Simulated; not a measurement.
# NaTl: stress in a strained cell

NaTl is deformed so: zz strain of -1 %. What stress and forces result, by LAPW, PAW and all-electron datasets made for the crystal?

Method: DFT PBEsol, scalar-relativistic.

## Step 1: The starting structure

It takes space group Fd-3m (No. 227, cubic). The conventional cell has a = 7.471 Å, b = 7.471 Å, c = 7.471 Å, α = 90.00°, β = 90.00°, γ = 90.00°. Na (site symmetry -43m) has 4 Na at 3.23 Å and 4 Tl at 3.23 Å in its first shell of neighbours. Tl (site symmetry -43m) is surrounded by 4 Na at 3.23 Å and 4 Tl at 3.23 Å.

As a file:

```cif
data_structure
_symmetry_space_group_name_H-M 'Fd-3m:1'
_symmetry_Int_Tables_number 227
_cell_length_a 7.4706
_cell_length_b 7.4706
_cell_length_c 7.4706
_cell_angle_alpha 90.000
_cell_angle_beta 90.000
_cell_angle_gamma 90.000
_cell_volume 416.93
loop_
_atom_site_label
_atom_site_type_symbol
_atom_site_symmetry_multiplicity
_atom_site_Wyckoff_symbol
_atom_site_fract_x
_atom_site_fract_y
_atom_site_fract_z
_atom_site_occupancy
Na1 Na 8 a 0.50000 0.00000 0.50000 1
Tl1 Tl 8 b 0.00000 0.00000 0.50000 1
```

The file gives the conventional cell by its symmetry; the runs use the cell typed in the input.

Atoms are numbered in the order of the input: Na1, Na2, Tl3, Tl4.

## Step 2: The deformed structure

Space group Fd-3m before, I4_1/amd after.

## Step 3: All-electron LAPW

Input file input.yaml:

```yaml
crystal:
  lattice:
    - [0.0, 3.7353, 3.697947]
    - [3.7353, 0.0, 3.697947]
    - [3.7353, 3.7353, 0.0]
  atoms:
    - { symbol: Na, position: [0.5, 0.5, 0.5] }
    - { symbol: Na, position: [0.75, 0.75, 0.75] }
    - { symbol: Tl, position: [0.0, 0.0, 0.0] }
    - { symbol: Tl, position: [0.25, 0.25, 0.25] }
kpoints:
  mp_grid: { grid: [10, 10, 10] }
  band_path:
    path:
      - [0.0, 0.0, 0.0]
      - [0.0, 0.5, 0.5]
      - [0.25, 0.75, 0.5]
      - [0.0, 0.5, 0.0]
      - [0.0, 0.0, 0.0]
      - [0.5, 0.5, 0.0]
      - [0.3775380063, 0.6224619937, 0.0]
      - [-0.3775380063, 0.3775380063, 0.0]
      - [0.0, 0.0, 0.0]
    npoints: 5
scf:
  occupations: { method: fermi_dirac, width: 0.05 }
hamiltonian:
  xc: pbesol
  pseudopotentials: { kind: all_electron, lapw: { basis_error: 0.001 } }
output:
  forces: true
  stress: true
  eigenvalues: true
```

Run with:

```console
$ dft run input.yaml --threads 1 --pin off --max-ram 4096MiB --backend cpu --events-out ev --progress --plain --runs-dir out
```

The log of the run:

```text
LAPW: plane waves up to 7.089 Å⁻¹, error target 1.0e-3 eV per atom; small_component_spin mean_spin; Na in spheres of 1.612 Å, 9 of its electrons in bands, Dirac shells []; Tl in spheres of 1.612 Å, 35 of its electrons in bands, Dirac shells []
Engine: dft
Pseudopotentials: kind: all_electron
Pseudopotential: Na, LAPW, valence charge 9, Koelling and Harmon's equation, gaussian nucleus
Pseudopotential: Tl, LAPW, valence charge 35, Koelling and Harmon's equation, gaussian nucleus
Functional definition: PBEsol
  exchange = pbesol_x
  correlation = pbesol_c
Crystal: 4 atoms, lattice volume = 103.191 Å³
Basis set: ecut = 191.4789873052006 eV, 609 PW (Γ), exchange–correlation at level 2
Bands: 53, of which v1, the nominal top of the filled ones, is band 44 counted from 1 (43 counted from 0)
Symmetry: 16 space group operations
Space group: I41/amd (ITA 141), of the structure as read, at distance tolerance 4.7e-5 Å
k-points: 102 of 1000
Non-local potential: Na, projectors of the file, none
Non-local potential: Tl, projectors of the file, none
Initial density: superposition of atomic densities (chi_scale 0.1, normalization cell, long waves kept (reshape's long-wave potential 0.00 eV rms))
Initial wavefunctions: plane waves of lowest kinetic energy (no species holds an atomic orbital)
Functional: x = pbesol(κ = 0.804, μ = 0.12345679012345678), c = pbesol(β = 0.046)
iter 1 solved again at ethr=1.53e-4 eV; its pass at ethr=1.00e-1 eV (dr2=1.34e-1 eV) is discarded
SCF iter   1: F=—  HF=-1110075.313416 eV  |F-HF|=—  |Δ(HF+E_count)|=         —  Δρ=8.08e-3  dr2=1.35e-1  ethr=1.53e-4  ⟨swp⟩=3.0  Hψ=33820  notcnv=0
preconditioner: auto → Kerker (q_TF=auto, 2.657 Å⁻¹)  [metal: Δε(μ)=0.044 eV  Ē_g=13.864 eV  σ=0.050 eV  W_gap=0.21  n_scr=26 (ndim 8)  ℏωp=19.3 eV  f_vac=0.009  D(μ)=1.04/eV (n_scr^D=0)]
SCF iter   2: F=—  HF=-1110075.211239 eV  |F-HF|=—  |Δ(HF+E_count)|=   1.02e-1  Δρ=6.33e-3  dr2=1.31e-1  ethr=1.53e-4  ⟨swp⟩=2.0  Hψ=16775  notcnv=0
SCF iter   3: F=—  HF=-1110075.189141 eV  |F-HF|=—  |Δ(HF+E_count)|=   2.21e-2  Δρ=4.93e-3  dr2=8.42e-2  ethr=1.49e-4  ⟨swp⟩=2.0  Hψ=16009  notcnv=0
SCF iter   4: F=—  HF=-1110075.172107 eV  |F-HF|=—  |Δ(HF+E_count)|=   1.70e-2  Δρ=2.47e-3  dr2=2.46e-2  ethr=9.57e-5  ⟨swp⟩=2.0  Hψ=14834  notcnv=0
SCF iter   5: F=—  HF=-1110075.165073 eV  |F-HF|=—  |Δ(HF+E_count)|=         —  Δρ=9.37e-4  dr2=3.30e-3  ethr=2.79e-5  ⟨swp⟩=2.0  Hψ=16324  notcnv=0
the basis was enlarged: its passes take 54.9 KiB over the memory plan, 1 of 1 planned eigensolver slots
iter 6 solved again at ethr=2.06e-7 eV; its pass at ethr=3.75e-6 eV (dr2=1.82e-4 eV) is discarded
SCF iter   6: F=—  HF=-1110075.163627 eV  |F-HF|=—  |Δ(HF+E_count)|=   1.45e-3  Δρ=3.48e-4  dr2=1.81e-4  ethr=2.06e-7  ⟨swp⟩=2.0  Hψ=27065  notcnv=0
SCF iter   7: F=—  HF=-1110075.163613 eV  |F-HF|=—  |Δ(HF+E_count)|=   1.30e-5  Δρ=2.07e-4  dr2=5.88e-5  ethr=2.06e-7  ⟨swp⟩=2.0  Hψ=15999  notcnv=0
SCF iter   8: F=—  HF=-1110075.163622 eV  |F-HF|=—  |Δ(HF+E_count)|=   8.44e-6  Δρ=6.95e-5  dr2=8.45e-6  ethr=6.69e-8  ⟨swp⟩=2.0  Hψ=15999  notcnv=0
SCF iter   9: F=—  HF=-1110075.163619 eV  |F-HF|=—  |Δ(HF+E_count)|=   2.87e-6  Δρ=1.65e-5  dr2=4.03e-7  ethr=9.61e-9  ⟨swp⟩=2.0  Hψ=15999  notcnv=0
SCF iter  10: F=-1110075.163619 eV  HF=-1110075.163619 eV  |F-HF|=6.98e-10  |Δ(HF+E_count)|=   4.89e-8  Δρ=6.55e-6  dr2=6.75e-8  ethr=4.58e-10  ⟨swp⟩=2.1  Hψ=16015  notcnv=0
SCF 1 converged in 10 iterations: F = -1110075.163619 eV  dr2 = 6.75e-8
NSCF: frozen V_eff on 41 k-points
SCF converged after 10 iterations
Free energy (F): -1110075.163619 eV
Harris-Foulkes:  -1110075.163619 eV  (|F-HF|=6.98e-10)
Internal energy: -1110075.154488 eV  (E = F + TS)
E sigma→0 (E₀):  -1110075.159054 eV
Entropy (-TS):   -0.009131 eV (-2.283 meV/atom)
Fermi energy:    10.511238 eV
--- Per-component energies (eV) ---
  E_band       = -4310.025944
  E_kinetic    = 1273447.184768
  E_xc         = -21176.182358
  E_electrostatic = -2362346.156898  (all electrons and nuclei)
  E_smearing   = -0.009131  (= −TS)
  E_closure    = 0.000000  (closes the sum)
  E_atoms      = -1110066.611724  (free atoms, spherical and without spin; not in F)
  Σ components = -1110075.163619   (vs F -1110075.163619, Δ=0.00e0)
  Basis errors (estimates in eV, not in F): energy 1.5e-4 per atom: plane waves 1.2e-4 (6.2e-5 summed), levels above the bands 5.0e-55, relativity 1.9e-8, radial functions 2.5e-5, core shells 4.1e-8; eigenvalues (radial functions only) 1.1e-6; not estimated: angular momenta, meshes, grids; target (lapw.basis_error) 1.0e-3; muffin-tin radii Na 1.612 Å, Tl 1.612 Å
--- Forces (eV/Å), atoms counted from 1 ---
  atom   1  Na    -0.00000000     0.00000000     0.00000000
  atom   2  Na     0.00000000     0.00000000     0.00000000
  atom   3  Tl    -0.00000000    -0.00000000     0.00000000
  atom   4  Tl    -0.00000000     0.00000000     0.00000000
  max |Σ_I F_I| component: 7.81e-18 eV/Å
--- Stress (GPa, compression-positive) ---
        0.313749       0.000000       0.000000
        0.000000       0.313749       0.000000
        0.000000       0.000000       0.379212
  P = ⅓ Tr σ = 0.3356 GPa (3.356 kbar)
--- Band table (eV; the first three rows and the last of 102) ---
  k-point 0: bands = ["-116.4270", "-116.4266", "-99.7609", "-99.7609", "-99.7607", "-99.7607", "-99.7607", "-99.7607", "-99.7607", "-99.7607", "-99.7605", "-99.7605", "-99.7605", "-99.7605", "-99.7604", "-99.7604", "-61.5986", "-61.5986", "-61.5986", "-61.5925", "-61.5923", "-61.5923", "-42.2819", "-42.2724", "-14.3923", "-14.3923", "-14.3906", "-14.3511", "-14.3511", "-14.3506", "-1.3476", "-1.3421", "-1.3421", "-1.3117", "-1.3090", "-0.9400", "-0.9400", "-0.9338", "-0.8765", "-0.8724", "1.4982", "7.7281", "11.3250", "11.3250", "11.3515", "12.1643", "12.2009", "12.2009", "12.7389", "15.2691", "15.2691", "15.4267", "16.3564"]
  k-point 1: bands = ["-116.4270", "-116.4266", "-99.7609", "-99.7609", "-99.7607", "-99.7607", "-99.7607", "-99.7607", "-99.7607", "-99.7607", "-99.7605", "-99.7605", "-99.7605", "-99.7605", "-99.7604", "-99.7604", "-61.5986", "-61.5986", "-61.5985", "-61.5925", "-61.5923", "-61.5922", "-42.2817", "-42.2725", "-14.3928", "-14.3925", "-14.3909", "-14.3512", "-14.3506", "-14.3502", "-1.3603", "-1.3572", "-1.3435", "-1.2920", "-1.2903", "-0.9476", "-0.9474", "-0.9411", "-0.8692", "-0.8669", "1.5778", "7.4641", "10.7456", "11.0685", "11.0884", "12.3384", "12.4712", "12.4870", "13.6878", "14.9734", "15.0400", "15.2406", "16.9060"]
  k-point 2: bands = ["-116.4270", "-116.4267", "-99.7609", "-99.7609", "-99.7607", "-99.7607", "-99.7607", "-99.7607", "-99.7607", "-99.7607", "-99.7605", "-99.7605", "-99.7605", "-99.7605", "-99.7604", "-99.7604", "-61.5987", "-61.5987", "-61.5983", "-61.5926", "-61.5922", "-61.5921", "-42.2812", "-42.2730", "-14.3941", "-14.3933", "-14.3916", "-14.3515", "-14.3494", "-14.3490", "-1.3770", "-1.3735", "-1.3429", "-1.2646", "-1.2633", "-0.9630", "-0.9611", "-0.9561", "-0.8576", "-0.8572", "1.8111", "6.7895", "10.0287", "10.6796", "10.7087", "12.8521", "12.8528", "12.9959", "14.4974", "14.8012", "14.8414", "15.7282", "17.9447"]
  k-point 101: bands = ["-116.4268", "-116.4268", "-99.7609", "-99.7609", "-99.7607", "-99.7607", "-99.7607", "-99.7607", "-99.7607", "-99.7607", "-99.7605", "-99.7605", "-99.7605", "-99.7605", "-99.7604", "-99.7604", "-61.5993", "-61.5993", "-61.5955", "-61.5955", "-61.5915", "-61.5915", "-42.2771", "-42.2771", "-14.4022", "-14.4022", "-14.3715", "-14.3715", "-14.3417", "-14.3417", "-1.3965", "-1.3965", "-1.3027", "-1.3027", "-1.0878", "-1.0878", "-0.9960", "-0.9960", "-0.8257", "-0.8257", "3.9073", "3.9073", "8.8263", "8.8263", "10.3201", "10.3201", "16.6546", "16.6546", "17.3238", "17.3238", "17.7424", "17.7424", "18.4880"]
```

Run time: 81 s. Hardware: 1 thread of AMD EPYC 7R43 (Zen 3), shared host; peak memory 0.93 GiB.

Result: pressure 0.34 GPa; no gap.

## Step 4: PAW on the default files

Input file input.yaml:

```yaml
crystal:
  lattice:
    - [0.0, 3.7353, 3.697947]
    - [3.7353, 0.0, 3.697947]
    - [3.7353, 3.7353, 0.0]
  atoms:
    - { symbol: Na, position: [0.5, 0.5, 0.5] }
    - { symbol: Na, position: [0.75, 0.75, 0.75] }
    - { symbol: Tl, position: [0.0, 0.0, 0.0] }
    - { symbol: Tl, position: [0.25, 0.25, 0.25] }
kpoints:
  mp_grid: { grid: [10, 10, 10] }
scf:
  occupations: { method: fermi_dirac, width: 0.05 }
hamiltonian:
  xc: pbesol
  pseudopotentials: { kind: paw }
output:
  forces: true
  stress: true
  eigenvalues: true
  efg: { contact_densities: true }
  write_density: true
  write_potential: true
  elf: true
  volumetric_format: npy
```

Run with:

```console
$ dft run input.yaml --threads 1 --pin off --max-ram 4096MiB --backend cpu --events-out ev --progress --plain --runs-dir out
```

The log of the run:

```text
Tl: output.efg is read without spin–orbit coupling, which moves field gradients at and beside such atoms by some per cent and up to a factor of two; PAW files take it under magnetization.noncollinear and magnetization.spin_orbit
[... 1 set-up line as earlier in the session ...]
Pseudopotentials: kind: paw
Pseudopotential: Na, paw, valence charge 9, recommended cutoff 420 eV (normal)
Pseudopotential: Tl, paw, valence charge 13, recommended cutoff 420 eV (normal)
[... 3 set-up lines as earlier in the session ...]
Crystal: 4 atoms, lattice volume = 103.191 Å³
Basis set: ecut = 420 eV, 2037 PW (Γ), exchange–correlation on 72×72×72 points (8 copies of the dense FFT grid, shifted against one another)
Bands: 27, of which v1, the nominal top of the filled ones, is band 22 counted from 1 (21 counted from 0)
[... 2 set-up lines as earlier in the session ...]
k-points: 102 of 1000
Non-local potential: Na, projectors of the file, l = 0: 3, l = 1: 2, l = 2: 1
Non-local potential: Tl, projectors of the file, l = 0: 2, l = 1: 2, l = 2: 2, l = 3: 1
PAW form: soft (Blöchl's): semilocal exchange-correlation on the pseudo side does not see the compensation charge
PAW frozen core: Na, regenerated for the run's functional, and the local potential with it (the file was generated under x = pbe(κ = 0.804, μ = 0.2195149727645171), c = pbe(β = 0.06672455060314922))
PAW frozen core: Tl, regenerated for the run's functional, and the local potential with it (the file was generated under x = pbe(κ = 0.804, μ = 0.2195149727645171), c = pbe(β = 0.06672455060314922))
PAW one-centre angular grid: Na, 110 points (default); XC on 64 Gauss nodes
PAW one-centre angular grid: Tl, 590 points (default); XC on 64 Gauss nodes
Initial density: superposition of atomic densities (neutral atoms: chi_scale 0, normalization atom), corrected by the library's trained network
Initial wavefunctions: pseudopotential atomic-orbital guess
[... 1 set-up line as earlier in the session ...]
SCF iter   1: F=—  HF=-25543.629061 eV  |F-HF|=—  |Δ(HF+E_count)|=         —  Δρ=2.56e-3  dr2=5.31e-3  ethr=1.77e-3  ⟨swp⟩=6.3  Hψ=11576  notcnv=0
preconditioner: auto → Kerker (q_TF=auto, 2.367 Å⁻¹)  [metal: Δε(μ)=0.053 eV  Ē_g=12.289 eV  σ=0.050 eV  W_gap=0.24  n_scr=14 (ndim 8)  ℏωp=19.3 eV  f_vac=0.000  D(μ)=1.03/eV (n_scr^D=0)]
SCF iter   2: F=—  HF=-25543.622710 eV  |F-HF|=—  |Δ(HF+E_count)|=   6.35e-3  Δρ=8.51e-4  dr2=9.83e-4  ethr=1.21e-5  ⟨swp⟩=2.0  Hψ=5387  notcnv=0
SCF iter   3: F=—  HF=-25543.622468 eV  |F-HF|=—  |Δ(HF+E_count)|=   2.42e-4  Δρ=2.74e-4  dr2=1.81e-4  ethr=2.24e-6  ⟨swp⟩=2.8  Hψ=5748  notcnv=0
SCF iter   4: F=—  HF=-25543.622437 eV  |F-HF|=—  |Δ(HF+E_count)|=   3.06e-5  Δρ=1.00e-4  dr2=1.21e-5  ethr=4.11e-7  ⟨swp⟩=2.0  Hψ=4173  notcnv=0
SCF iter   5: F=—  HF=-25543.622444 eV  |F-HF|=—  |Δ(HF+E_count)|=   6.54e-6  Δρ=3.64e-5  dr2=3.45e-6  ethr=2.74e-8  ⟨swp⟩=2.0  Hψ=4582  notcnv=0
SCF iter   6: F=—  HF=-25543.622443 eV  |F-HF|=—  |Δ(HF+E_count)|=   1.03e-6  Δρ=2.70e-5  dr2=5.29e-7  ethr=7.83e-9  ⟨swp⟩=2.0  Hψ=3155  notcnv=0
SCF iter   7: F=-25543.622443 eV  HF=-25543.622443 eV  |F-HF|=1.75e-10  |Δ(HF+E_count)|=   1.99e-7  Δρ=3.50e-6  dr2=1.01e-8  ethr=2.27e-10  ⟨swp⟩=8.8  Hψ=18013  notcnv=0
SCF 1 converged in 7 iterations: F = -25543.622443 eV  dr2 = 1.01e-8
  Residual-converged pass: ⟨swp⟩=1.0  Hψ=3164  notcnv=0  max |occ|·‖R‖ = 7.1e-9 eV (tolerance 1.0e-8 eV)  dr2=1.01e-8  dr2_onsite=3.35e-9  max |Δocc| = 1.1e-10
SCF converged after 7 iterations
Free energy (F): -25543.622443 eV
Harris-Foulkes:  -25543.622443 eV  (|F-HF|=1.75e-10)
Internal energy: -25543.613301 eV  (E = F + TS)
E sigma→0 (E₀):  -25543.617872 eV
Entropy (-TS):   -0.009142 eV (-2.286 meV/atom)
Fermi energy:    7.718766 eV
--- Per-component energies (eV) ---
  E_band       = -434.400912
  E_kinetic    = 910.881684
  E_local      = -4368.778726  (includes V_loc(G=0)·N_el)
  E_nonlocal   = 869.267688
  E_hartree    = 1583.113893
  E_xc         = -534.055108
  E_vxc        = -383.724386  (∫ρ·V_xc dr)
  E_paw        = -20543.671143  (= ΣΔE_a)
  E_vpaw       = -628.271172  (= ΣTr[D̂ρ^β])
  E_aug_tail   = 0.000043  (compensation charges beyond the density's cutoff)
  E_ewald      = -3460.557549
  E_core_change = 0.185918  (= ΣΔE_core)
  E_smearing   = -0.009142  (= −TS)
  E_closure    = -0.000000  (closes the sum)
  Σ components = -25543.622443   (vs F -25543.622443, Δ=0.00e0)
--- Forces (eV/Å), atoms counted from 1 ---
  atom   1  Na    -0.00000000     0.00000000     0.00000000
  atom   2  Na    -0.00000000     0.00000000     0.00000000
  atom   3  Tl     0.00000000     0.00000000     0.00000000
  atom   4  Tl     0.00000000     0.00000000     0.00000000
  max |Σ_I F_I| component: 6.94e-18 eV/Å
--- Stress (GPa, compression-positive) ---
        0.314477       0.000000       0.000000
        0.000000       0.314477       0.000000
        0.000000       0.000000       0.379860
  P = ⅓ Tr σ = 0.3363 GPa (3.363 kbar)
--- PAW observables at the nuclei: V_zz in 10²¹ V/m², potentials from the cell's mean, atoms counted from 1 ---
  atom   1  Na V_zz =    -0.024065   η = 0.0000   by run symmetry: allowed
            electrostatic potential = -980.153898 V   contact ρ = 5877.641871 e/Å³
  atom   2  Na V_zz =    -0.024065   η = 0.0000   by run symmetry: allowed
            electrostatic potential = -980.153898 V   contact ρ = 5877.641871 e/Å³
  atom   3  Tl V_zz =    -0.311222   η = 0.0000   by run symmetry: allowed
            electrostatic potential = -17130.348688 V   contact ρ = 15264424.705576 e/Å³
  atom   4  Tl V_zz =    -0.311222   η = 0.0000   by run symmetry: allowed
            electrostatic potential = -17130.348688 V   contact ρ = 15264424.705576 e/Å³
--- Band table (eV; the first three rows and the last of 102) ---
  k-point 0: bands = ["-45.0471", "-45.0376", "-17.1550", "-17.1550", "-17.1533", "-17.1137", "-17.1137", "-17.1132", "-4.1459", "-4.1405", "-4.1405", "-4.1101", "-4.1073", "-3.7388", "-3.7388", "-3.7326", "-3.6754", "-3.6714", "-1.2944", "4.9338", "8.5328", "8.5328", "8.5593", "9.3719", "9.4086", "9.4086", "9.9456"]
  k-point 1: bands = ["-45.0470", "-45.0378", "-17.1555", "-17.1552", "-17.1537", "-17.1138", "-17.1132", "-17.1128", "-4.1586", "-4.1555", "-4.1419", "-4.0904", "-4.0887", "-3.7464", "-3.7462", "-3.7399", "-3.6681", "-3.6658", "-1.2147", "4.6699", "7.9532", "8.2764", "8.2962", "9.5457", "9.6789", "9.6947", "10.8950"]
  k-point 2: bands = ["-45.0465", "-45.0383", "-17.1569", "-17.1560", "-17.1543", "-17.1141", "-17.1119", "-17.1116", "-4.1753", "-4.1718", "-4.1412", "-4.0630", "-4.0618", "-3.7618", "-3.7598", "-3.7548", "-3.6566", "-3.6561", "-0.9815", "3.9957", "7.2360", "7.8875", "7.9166", "10.0597", "10.0604", "10.2029", "11.7048"]
  k-point 101: bands = ["-45.0424", "-45.0424", "-17.1650", "-17.1650", "-17.1342", "-17.1342", "-17.1042", "-17.1042", "-4.1949", "-4.1949", "-4.1010", "-4.1010", "-3.8864", "-3.8864", "-3.7947", "-3.7947", "-3.6247", "-3.6247", "1.1142", "1.1142", "6.0343", "6.0343", "7.5274", "7.5274", "13.8621", "13.8621", "14.5302"]
```

Wall time 14 s (1 thread of AMD EPYC 7R43 (Zen 3), shared host); peak memory 0.59 GiB.

This run gives: pressure 0.34 GPa; no gap; Vzz Na1 -0.02 (η = 0.00), Tl3 -0.31 (η = 0.00) (10²¹ V/m²).

The fields are shown in the conventional cell of this run's space group, carried over from its grid by interpolation.

Density in a lattice plane of the grid's cell (edges 5.28 and 7.40 Å, at 0.000 of the third edge), which holds Na and Tl.

Ten even steps from '0' (0.03 e/Å³) to '9' (19.42 e/Å³):
```
221000000000000012
000000000000000000
000000000000000000
000000012221000000
000000013431000000
000000012221000000
000000000000000000
000000000000000000
520000000000000002
961000000000000016
520000000000000002
000000000000000000
000000000000000000
000000003530000000
000000016961000000
000000003530000000
000000000000000000
000000000000000000
221000000000000012
431000000000000013
```
Columns run along the first of these edges and rows up along the second, over one cell in 18 and 20 even steps from the bottom left corner. Atoms in the plane (fractional): Na at (0.00, 0.50), Na at (0.50, 0.25), Tl at (0.00, 0.00), Tl at (0.50, 0.75).

ELF in the same plane.

Ten even steps from '0' (0.02) to '9' (0.60):
```
014544445554444541
556544455555444565
555444565556544455
554444541014544445
444455630003655444
122455641014655422
000245665556654200
751025555555552015
898102455555420189
269301344444310396
898101221112210189
751000000000000015
000000015751000000
112210189898101221
444310397279301344
555420189898102455
555552015751025555
566664200000246666
015655422122455651
003655444444455630
```
Columns run along the first of these edges and rows up along the second, over one cell in 18 and 20 even steps from the bottom left corner. Atoms in the plane (fractional): Na at (0.00, 0.50), Na at (0.50, 0.25), Tl at (0.00, 0.00), Tl at (0.50, 0.75).

Both are smooth fields of the valence electrons: close to the nuclei they are not physical.

(Part 1 of 2 ends here.)
